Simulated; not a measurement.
# C: interstitial B

What does interstitial B do to the electrons of C (P6_3mc host)? The defect is relaxed in a supercell and its densities are compared with the perfect crystal's.

The COD entry's cell or inner coordinates are ideal or old and differ from later refinements, so a difference from it is no clean test against experiment.

Method: DFT PBE, scalar-relativistic, plane waves, PAW.

## 1. The starting structure

It takes space group P6_3mc (No. 186, hexagonal). The conventional cell has a = 2.470 Å, b = 2.470 Å, c = 6.790 Å, α = 90.00°, β = 90.00°, γ = 120.00°. C (site symmetry 3m) is surrounded by 3 C at 1.43 Å.

Structure file:

```cif
data_structure
_symmetry_space_group_name_H-M 'P6_3mc'
_symmetry_Int_Tables_number 186
_cell_length_a 2.4700
_cell_length_b 2.4700
_cell_length_c 6.7900
_cell_angle_alpha 90.000
_cell_angle_beta 90.000
_cell_angle_gamma 120.000
_cell_volume 35.88
loop_
_atom_site_label
_atom_site_type_symbol
_atom_site_symmetry_multiplicity
_atom_site_Wyckoff_symbol
_atom_site_fract_x
_atom_site_fract_y
_atom_site_fract_z
_atom_site_occupancy
C1 C 2 a 0.00000 0.00000 0.00000 1
C2 C 2 b 0.66667 0.33333 0.99500 1
```

The runs take a perfect supercell of 48 atoms; the defect goes to fractional position (0.333, 0.083, 0.250).

## 2. The perfect supercell

The input, input.yaml:

```yaml
crystal:
  lattice:
    - [3.705, -2.139083, -6.79]
    - [3.705, -2.139083, 6.79]
    - [-7.41, -4.278165, 0.0]
  atoms:
    - { symbol: C, position: [0.0, 0.0, 0.0] }
    - { symbol: C, position: [0.5, 0.5, 0.0] }
    - { symbol: C, position: [0.666667, 0.666666, 0.833333] }
    - { symbol: C, position: [0.166667, 0.166666, 0.833333] }
    - { symbol: C, position: [0.333333, 0.333334, 0.666667] }
    - { symbol: C, position: [0.833333, 0.833334, 0.666667] }
    - { symbol: C, position: [0.0, 0.0, 0.5] }
    - { symbol: C, position: [0.5, 0.5, 0.5] }
    - { symbol: C, position: [0.666667, 0.666666, 0.333333] }
    - { symbol: C, position: [0.166667, 0.166666, 0.333333] }
    - { symbol: C, position: [0.333333, 0.333334, 0.166667] }
    - { symbol: C, position: [0.833333, 0.833334, 0.166667] }
    - { symbol: C, position: [0.75, 0.25, 0.0] }
    - { symbol: C, position: [0.25, 0.75, 0.0] }
    - { symbol: C, position: [0.416667, 0.916666, 0.833333] }
    - { symbol: C, position: [0.916667, 0.416666, 0.833333] }
    - { symbol: C, position: [0.083333, 0.583334, 0.666667] }
    - { symbol: C, position: [0.583333, 0.083334, 0.666667] }
    - { symbol: C, position: [0.75, 0.25, 0.5] }
    - { symbol: C, position: [0.25, 0.75, 0.5] }
    - { symbol: C, position: [0.416667, 0.916666, 0.333333] }
    - { symbol: C, position: [0.916667, 0.416666, 0.333333] }
    - { symbol: C, position: [0.083333, 0.583334, 0.166667] }
    - { symbol: C, position: [0.583333, 0.083334, 0.166667] }
    - { symbol: C, position: [0.164167, 0.169167, 0.0] }
    - { symbol: C, position: [0.664167, 0.669167, 0.0] }
    - { symbol: C, position: [0.830834, 0.835833, 0.833333] }
    - { symbol: C, position: [0.330834, 0.335833, 0.833333] }
    - { symbol: C, position: [0.4975, 0.502501, 0.666667] }
    - { symbol: C, position: [0.9975, 0.002501, 0.666667] }
    - { symbol: C, position: [0.164167, 0.169167, 0.5] }
    - { symbol: C, position: [0.664167, 0.669167, 0.5] }
    - { symbol: C, position: [0.830834, 0.835833, 0.333333] }
    - { symbol: C, position: [0.330834, 0.335833, 0.333333] }
    - { symbol: C, position: [0.4975, 0.502501, 0.166667] }
    - { symbol: C, position: [0.9975, 0.002501, 0.166667] }
    - { symbol: C, position: [0.580833, 0.085833, 0.0] }
    - { symbol: C, position: [0.080833, 0.585833, 0.0] }
    - { symbol: C, position: [0.2475, 0.752499, 0.833333] }
    - { symbol: C, position: [0.7475, 0.252499, 0.833333] }
    - { symbol: C, position: [0.914166, 0.419167, 0.666667] }
    - { symbol: C, position: [0.414166, 0.919167, 0.666667] }
    - { symbol: C, position: [0.580833, 0.085833, 0.5] }
    - { symbol: C, position: [0.080833, 0.585833, 0.5] }
    - { symbol: C, position: [0.2475, 0.752499, 0.333333] }
    - { symbol: C, position: [0.7475, 0.252499, 0.333333] }
    - { symbol: C, position: [0.914166, 0.419167, 0.166667] }
    - { symbol: C, position: [0.414166, 0.919167, 0.166667] }
basis:
  ecutwfc: 420
  fft_grid_basis: typed
kpoints:
  mp_grid: { grid: [2, 2, 2] }
hamiltonian:
  xc: pbe
  pseudopotentials: { kind: paw }
scf:
  occupations: { method: gaussian, width: 0.05 }
output:
  forces: true
  stress: false
  eigenvalues: true
  bader: false
  write_density: true
  volumetric_format: npy
```

Started as:

```console
$ dft run input.yaml --threads 4 --pin off --max-ram 10240MiB --backend cpu --events-out ev --progress --plain --runs-dir out
```

Log, cut to the lines that bear on the results:

```text
Warning: the atoms were moved onto the symmetric positions of the space group found under crystal.symmetry.tolerance 1.0e-5 (fractional; no operation is sought that the atoms, as they stand in a round, miss by more than twice it, and no atom is moved by as much as it), and the run uses [...]
Warning: RAYON_NUM_THREADS=4 ignored (pool sized by the plan → 4); use --threads N
[...]
Pseudopotentials: kind: paw
Pseudopotential: C, paw, valence charge 4, recommended cutoff 420 eV (normal), C.paw
Functional definition: PBE
[...]
Crystal: 48 atoms, lattice volume = 430.502 Å³
Basis set: ecut = 420 eV, 8441 PW (Γ), exchange–correlation on 108×108×120 points (8 copies of the dense FFT grid, shifted against one another)
Bands: 144, of which v1, the nominal top of the filled ones, is band 96 counted from 1 (95 counted from 0)
Symmetry: 48 space group operations
[...]
SCF iter   7: F=-12043.581444 eV  HF=-12043.581444 eV  |F-HF|=4.68e-9  |Δ(HF+E_count)|=   8.99e-8  Δρ=7.23e-7  dr2=1.53e-9  ethr=2.40e-11  ⟨swp⟩=1.8  Hψ=1904  notcnv=0
[...]
SCF converged after 7 iterations
Free energy (F): -12043.581444 eV
[...]
E sigma→0 (E₀):  -12043.561470 eV
Entropy (-TS):   -0.039948 eV (-0.832 meV/atom)
Fermi energy:    6.796822 eV
[...]
--- Forces (eV/Å), atoms counted from 1 ---
  atom   1  C      0.00067007    -0.00038687     0.56532420
  atom   2  C      0.00067007    -0.00038687     0.56532420
  atom   3  C      0.00067007    -0.00038687     0.56532420
  atom   4  C      0.00067007    -0.00038687     0.56532420
  atom   5  C      0.00067007    -0.00038687     0.56532420
  atom   6  C      0.00067007    -0.00038687     0.56532420
  atom   7  C      0.00067007    -0.00038687     0.56532420
  atom   8  C      0.00067007    -0.00038687     0.56532420
[...]
--- Band table (eV; the first three rows and the last of 5) ---
[...]
```

Run time: 4.3 s. Hardware: 4 threads of Intel Xeon Platinum 8488C (Sapphire Rapids), shared host; peak memory 1.6 GiB.

## 3. Relaxing the defect cell

Atoms within 3.2 Å of the site are nudged at random by about 0.03 Å, and the nearest get small starting moments, so that symmetry and spin can break.

The input, input.yaml:

```yaml
crystal:
  lattice:
    - [3.705, -2.139083, -6.79]
    - [3.705, -2.139083, 6.79]
    - [-7.41, -4.278165, 0.0]
  atoms:
    - { symbol: C, position: [-0.0025994525, -0.0043276384, -0.0027081592] }
    - { symbol: C, position: [0.5, 0.5, 0.0] }
    - { symbol: C, position: [0.666667, 0.666666, 0.833333] }
    - { symbol: C, position: [0.166667, 0.166666, 0.833333] }
    - { symbol: C, position: [0.333333, 0.333334, 0.666667] }
    - { symbol: C, position: [0.833333, 0.833334, 0.666667] }
    - { symbol: C, position: [0.0, 0.0, 0.5] }
    - { symbol: C, position: [0.4985389702, 0.4925990961, 0.4939780861] }
    - { symbol: C, position: [0.666667, 0.666666, 0.333333] }
    - { symbol: C, position: [0.1592473942, 0.1617583637, 0.3357892469], spin: 0.5 }
    - { symbol: C, position: [0.3342253857, 0.3289580029, 0.1667042908] }
    - { symbol: C, position: [0.833333, 0.833334, 0.166667] }
    - { symbol: C, position: [0.75, 0.25, 0.0] }
    - { symbol: C, position: [0.2477408891, 0.7481082591, -0.0026093519] }
    - { symbol: C, position: [0.416667, 0.916666, 0.833333] }
    - { symbol: C, position: [0.916667, 0.416666, 0.833333] }
    - { symbol: C, position: [0.083333, 0.583334, 0.666667] }
    - { symbol: C, position: [0.583333, 0.083334, 0.666667] }
    - { symbol: C, position: [0.755012069, 0.2499148307, 0.4965080751] }
    - { symbol: C, position: [0.25, 0.75, 0.5] }
    - { symbol: C, position: [0.4140170286, 0.9152271426, 0.3264081528], spin: 0.5 }
    - { symbol: C, position: [0.916667, 0.416666, 0.333333] }
    - { symbol: C, position: [0.083333, 0.583334, 0.166667] }
    - { symbol: C, position: [0.5847755889, 0.0751345621, 0.1680020849] }
    - { symbol: C, position: [0.1591673873, 0.1667838808, 0.0021405578] }
    - { symbol: C, position: [0.664167, 0.669167, 0.0] }
    - { symbol: C, position: [0.830834, 0.835833, 0.833333] }
    - { symbol: C, position: [0.330834, 0.335833, 0.833333] }
    - { symbol: C, position: [0.4975, 0.502501, 0.666667] }
    - { symbol: C, position: [0.9975, 0.002501, 0.666667] }
    - { symbol: C, position: [0.1638495279, 0.1650246673, 0.4963722313] }
    - { symbol: C, position: [0.664167, 0.669167, 0.5] }
    - { symbol: C, position: [0.830834, 0.835833, 0.333333] }
    - { symbol: C, position: [0.3307565487, 0.3412225886, 0.3396531617], spin: 0.5 }
    - { symbol: C, position: [0.4975, 0.502501, 0.166667] }
    - { symbol: C, position: [1.0017476858, -0.0029797494, 0.1665572697] }
    - { symbol: C, position: [0.580833, 0.085833, 0.0] }
    - { symbol: C, position: [0.080833, 0.585833, 0.0] }
    - { symbol: C, position: [0.2475, 0.752499, 0.833333] }
    - { symbol: C, position: [0.7475, 0.252499, 0.833333] }
    - { symbol: C, position: [0.914166, 0.419167, 0.666667] }
    - { symbol: C, position: [0.414166, 0.919167, 0.666667] }
    - { symbol: C, position: [0.579019057, 0.0861352599, 0.5077663924] }
    - { symbol: C, position: [0.080833, 0.585833, 0.5] }
    - { symbol: C, position: [0.2480701205, 0.7489133786, 0.3343418109] }
    - { symbol: C, position: [0.7376360131, 0.2549613433, 0.3305630182] }
    - { symbol: C, position: [0.914166, 0.419167, 0.166667] }
    - { symbol: C, position: [0.4115366024, 0.9114722406, 0.1673919418], spin: 0.5 }
    - { symbol: B, position: [0.3240744179, 0.0796391812, 0.2348465079], spin: 0.5 }
magnetization:
  spin_polarized: true
basis:
  ecutwfc: 420
  fft_grid_basis: typed
kpoints:
  mp_grid: { grid: [2, 2, 2] }
hamiltonian:
  xc: pbe
  pseudopotentials: { kind: paw }
scf:
  occupations: { method: gaussian, width: 0.05 }
output:
  forces: true
  stress: false
  eigenvalues: false
  bader: false
  write_density: false
  volumetric_format: npy
  populations: true
relax:
  adjacent_minimum: "off"
  max_steps: 30
  f_tol: 0.05
```

Started as:

```console
$ dft run input.yaml --threads 4 --pin off --max-ram 10240MiB --backend cpu --events-out ev --progress --plain --runs-dir out
```

Log:

```text
settings of this run that can trade accuracy for cost: output.eigenvalues: false. Do not mix this run's numbers with those of runs without the same settings; the input reference describes each key
Warning: RAYON_NUM_THREADS=4 ignored (pool sized by the plan → 4); use --threads N
Engine: dft, x86_64-unknown-linux-gnu
[... 2 set-up lines as earlier in the session ...]
Pseudopotential: B, paw, valence charge 3, recommended cutoff 420 eV (normal), B.paw
[... 1 set-up line as earlier in the session ...]
  parameter kappa = 0.804
  parameter beta = 0.06672455060314922
  exchange = pbe_x(kappa = kappa, mu = beta*pi^2/3)
  correlation = pbe_c(beta = beta)
Crystal: 49 atoms, lattice volume = 430.502 Å³
Basis set: ecut = 420 eV, 8441 PW (Γ), exchange–correlation on 108×108×120 points (8 copies of the dense FFT grid, shifted against one another)
Bands: 148, of which v1, the nominal top of the filled ones, is band 98 counted from 1 (97 counted from 0)
Symmetry: 1 space group operations
Space group: P1 (ITA 1), of the structure as read, at distance tolerance 7.6e-5 Å
Magnetic group: BNS 1.1 (UNI 1), of the structure as read, at distance tolerance 7.6e-5 Å
k-points: 8
Non-local potential: C, projectors of the file, l = 0: 2, l = 1: 2, l = 2: 1
Non-local potential: B, projectors of the file, l = 0: 2, l = 1: 2, l = 2: 1
PAW form: soft (Blöchl's): semilocal exchange-correlation on the pseudo side does not see the compensation charge
PAW one-centre angular grid: C, 110 points (default); XC on 64 Gauss nodes
PAW one-centre angular grid: B, 110 points (default); XC on 64 Gauss nodes
Initial density: superposition of atomic densities (chi_scale 0.1, normalization cell, long waves kept (reshape's long-wave potential 0.11 eV rms))
Starting moments: Σ|m| = 2.5 μB on 5 of 49 sites
Initial wavefunctions: pseudopotential atomic-orbital guess
Functional: x = pbe(κ = 0.804, μ = 0.2195149727645171), c = pbe(β = 0.06672455060314922)
SCF iter   1: F=—  HF=-12215.845532 eV  |F-HF|=—  |Δ(HF+E_count)|=         —  Δρ=6.61e-2 (↑6.34e-2 ↓6.61e-2)  dr2=6.47e1  dr2_m=3.18e-1  M=0.439 μB ∫|m|=0.708 μB  β_m=0.30  ethr=3.10e-3  ⟨swp⟩=6.0  Hψ=10581  notcnv=0  defer=425
preconditioner: auto → Kerker (q_TF=auto, 2.391 Å⁻¹)  [metal: Δε(μ)=0.023 eV  Ē_g=16.005 eV  σ=0.050 eV  W_gap=0.25  n_scr=94 (ndim 8)  ℏωp=25.0 eV  f_vac=0.000  D(μ)=5.84/eV (n_scr^D=26)]
spin=Collinear: Kerker preconditioning applied to the charge; magnetization (m = ρ↑ − ρ↓) channel mixes plain (no charge-response kernel on spin).
SCF iter   2: F=—  HF=-12206.356379 eV  |F-HF|=—  |Δ(HF+E_count)|=    9.49e0  Δρ=4.89e-2 (↑4.69e-2 ↓4.89e-2)  dr2=3.71e1  dr2_m=1.59e-1  M=0.521 μB ∫|m|=0.708 μB  β_m=0.30  ethr=3.10e-3  ⟨swp⟩=2.8  Hψ=4165  notcnv=0  defer=709
SCF iter   3: F=—  HF=-12191.723675 eV  |F-HF|=—  |Δ(HF+E_count)|=    1.46e1  Δρ=1.21e-2 (↑1.04e-2 ↓1.21e-2)  dr2=3.44e0  dr2_m=9.79e-2  M=0.178 μB ∫|m|=0.493 μB  β_m=0.30  ethr=3.10e-3  ⟨swp⟩=3.4  Hψ=3961  notcnv=0  defer=704
SCF iter   4: F=—  HF=-12191.698675 eV  |F-HF|=—  |Δ(HF+E_count)|=   2.50e-2  Δρ=6.53e-3 (↑5.92e-3 ↓6.53e-3)  dr2=7.37e-1  dr2_m=5.04e-2  M=0.256 μB ∫|m|=0.450 μB  β_m=0.30  ethr=1.76e-3  ⟨swp⟩=2.2  Hψ=2848  notcnv=0  defer=704
SCF iter   5: F=—  HF=-12191.756459 eV  |F-HF|=—  |Δ(HF+E_count)|=   5.78e-2  Δρ=4.79e-3 (↑4.79e-3 ↓4.70e-3)  dr2=2.85e-1  dr2_m=2.75e-2  M=0.254 μB ∫|m|=0.413 μB  β_m=0.30  ethr=3.78e-4  ⟨swp⟩=2.9  Hψ=2975  notcnv=0  defer=704
SCF iter   6: F=—  HF=-12191.850932 eV  |F-HF|=—  |Δ(HF+E_count)|=   9.45e-2  Δρ=2.38e-3 (↑2.38e-3 ↓2.33e-3)  dr2=1.70e-2  dr2_m=1.54e-2  M=0.250 μB ∫|m|=0.379 μB  β_m=0.30  ethr=1.46e-4  ⟨swp⟩=2.0  Hψ=2692  notcnv=0  defer=704
SCF iter   7: F=—  HF=-12191.878756 eV  |F-HF|=—  |Δ(HF+E_count)|=   2.78e-2  Δρ=1.74e-3 (↑1.72e-3 ↓1.74e-3)  dr2=7.48e-3  dr2_m=8.72e-3  M=0.246 μB ∫|m|=0.358 μB  β_m=0.30  ethr=8.70e-6  ⟨swp⟩=2.1  Hψ=3413  notcnv=0  defer=704
Mixer restart at iter 7: flushing history
[... 120 lines left out ...]
    - { symbol: C, position: [0.2889017965209605, 0.7880732618637142, 0.540146631840956] }
    - { symbol: C, position: [0.4364147543919607, 0.9790701856592405, 0.37936444227864075] }
    - { symbol: C, position: [0.959965853734503, 0.45303882272983986, 0.3728609215236125] }
    - { symbol: C, position: [0.12376122359856445, 0.6246729740739404, 0.20842580636671382] }
    - { symbol: C, position: [0.6231672808768752, 0.13101991696694626, 0.20590069143222595] }
    - { symbol: C, position: [0.12548532021854192, 0.127174796352359, -0.04205585628025733] }
    - { symbol: C, position: [0.618877297922732, 0.6294593509841994, -0.04351963392806929] }
    - { symbol: C, position: [0.7872348190240194, 0.795715089910877, 0.7912443538555123] }
    - { symbol: C, position: [0.2861987479197921, 0.2951558973690375, 0.7901092703779757] }
    - { symbol: C, position: [0.45836642134411015, 0.46011944198057403, 0.6242993563716928] }
    - { symbol: C, position: [0.9531559819954245, -0.03626678352372609, 0.6249757006739509] }
    - { symbol: C, position: [0.12614739889350726, 0.12121174280069183, 0.46074109373165084] }
    - { symbol: C, position: [0.6241815690524768, 0.629229975000658, 0.459390659356272] }
    - { symbol: C, position: [0.7873588009722827, 0.7923919793523653, 0.2905721310629602] }
    - { symbol: C, position: [0.3183924343237328, 0.2769458679908154, 0.2915800174497426] }
    - { symbol: C, position: [0.45502148228604, 0.46077153766318724, 0.12205748499849206] }
    - { symbol: C, position: [0.9562258569654715, -0.04894342794517781, 0.12011619365297355] }
    - { symbol: C, position: [0.6260144818804019, 0.12494651176853727, 0.04005995181409022] }
    - { symbol: C, position: [0.12188946847002069, 0.6245096494839721, 0.03877761170553767] }
    - { symbol: C, position: [0.28771793192082284, 0.788853330317676, 0.8713077157698362] }
    - { symbol: C, position: [0.7935813546577729, 0.2885158597412346, 0.8738436148196015] }
    - { symbol: C, position: [0.9580682512919165, 0.45475605917184697, 0.7065529350034382] }
    - { symbol: C, position: [0.45633706282028264, 0.9578166126686226, 0.7081535446427012] }
    - { symbol: C, position: [0.6225132261146766, 0.13233330856585848, 0.5442561319625965] }
    - { symbol: C, position: [0.12597610706332638, 0.6195039583444122, 0.5396718232233421] }
    - { symbol: C, position: [0.28270604408239886, 0.7909878829719742, 0.3742817313524666] }
    - { symbol: C, position: [0.7895064566048068, 0.2899030845530567, 0.3717822996352255] }
    - { symbol: C, position: [0.9609185093587411, 0.4540019889671074, 0.20733861762307948] }
    - { symbol: C, position: [0.434829443275867, 0.9776501335745944, 0.20084188338557402] }
    - { symbol: B, position: [0.3317568785280942, 0.08336093911614686, 0.2905909202770886] }
--- Löwdin populations: 49 sites ---
  site symbol       q [e]    m [muB]
     0      C      3.9797     0.0000
     1      C      3.9615     0.0000
     2      C      3.9679     0.0000
     3      C      3.9643     0.0000
     4      C      3.9778     0.0000
     5      C      3.9623     0.0000
     6      C      3.9683     0.0000
     7      C      3.9368     0.0000
     8      C      3.9710     0.0000
     9      C      4.0241     0.0000
    10      C      3.9467     0.0000
    11      C      3.9776     0.0000
    12      C      3.9618    -0.0000
    13      C      3.9364    -0.0000
    14      C      3.9677    -0.0000
    15      C      3.9671    -0.0000
    16      C      3.9621    -0.0000
    17      C      3.9770    -0.0000
    18      C      3.9785    -0.0000
    19      C      3.9682    -0.0000
    20      C      4.0217     0.0000
    21      C      3.9670    -0.0000
    22      C      3.9788    -0.0000
    23      C      3.9469    -0.0000
    24      C      3.9777    -0.0000
    25      C      3.9625    -0.0000
    26      C      3.9679    -0.0000
    27      C      3.9643    -0.0000
    28      C      3.9797    -0.0000
    29      C      3.9616    -0.0000
    30      C      3.9468    -0.0000
    31      C      3.9777    -0.0000
    32      C      3.9709    -0.0000
    33      C      4.0244    -0.0000
    34      C      3.9684    -0.0000
    35      C      3.9368    -0.0000
    36      C      3.9683     0.0000
    37      C      3.9785     0.0000
    38      C      3.9770     0.0000
    39      C      3.9623     0.0000
    40      C      3.9672     0.0000
    41      C      3.9677     0.0000
    42      C      3.9364     0.0000
    43      C      3.9618     0.0000
    44      C      3.9471     0.0000
    45      C      3.9789     0.0000
    46      C      3.9670     0.0000
    47      C      4.0217     0.0000
    48      B      2.7751     0.0000
  spilling = 0.008620 (of n_electrons = 195.000000)
settings of this run that can trade accuracy for cost: output.eigenvalues: false. Do not mix this run's numbers with those of runs without the same settings; the input reference describes each key
```

Wall time 2 min (4 threads of Intel Xeon Platinum 8488C (Sapphire Rapids), shared host); peak memory 2.1 GiB.

```
step  energy from step 1 (eV)  largest force component (eV/Å)
   1                    0.000                           6.168
   2                   -1.425                           2.587
   3                   -1.922                           1.357
   4                   -2.618                           1.313
   5                   -2.912                           1.690
   6                   -3.478                           1.047
   7                   -3.634                           0.549
   8                   -3.668                           0.462
   9                   -3.691                           0.058
  10                   -3.693                           0.015
```

(Part 1 of 4 ends here.)
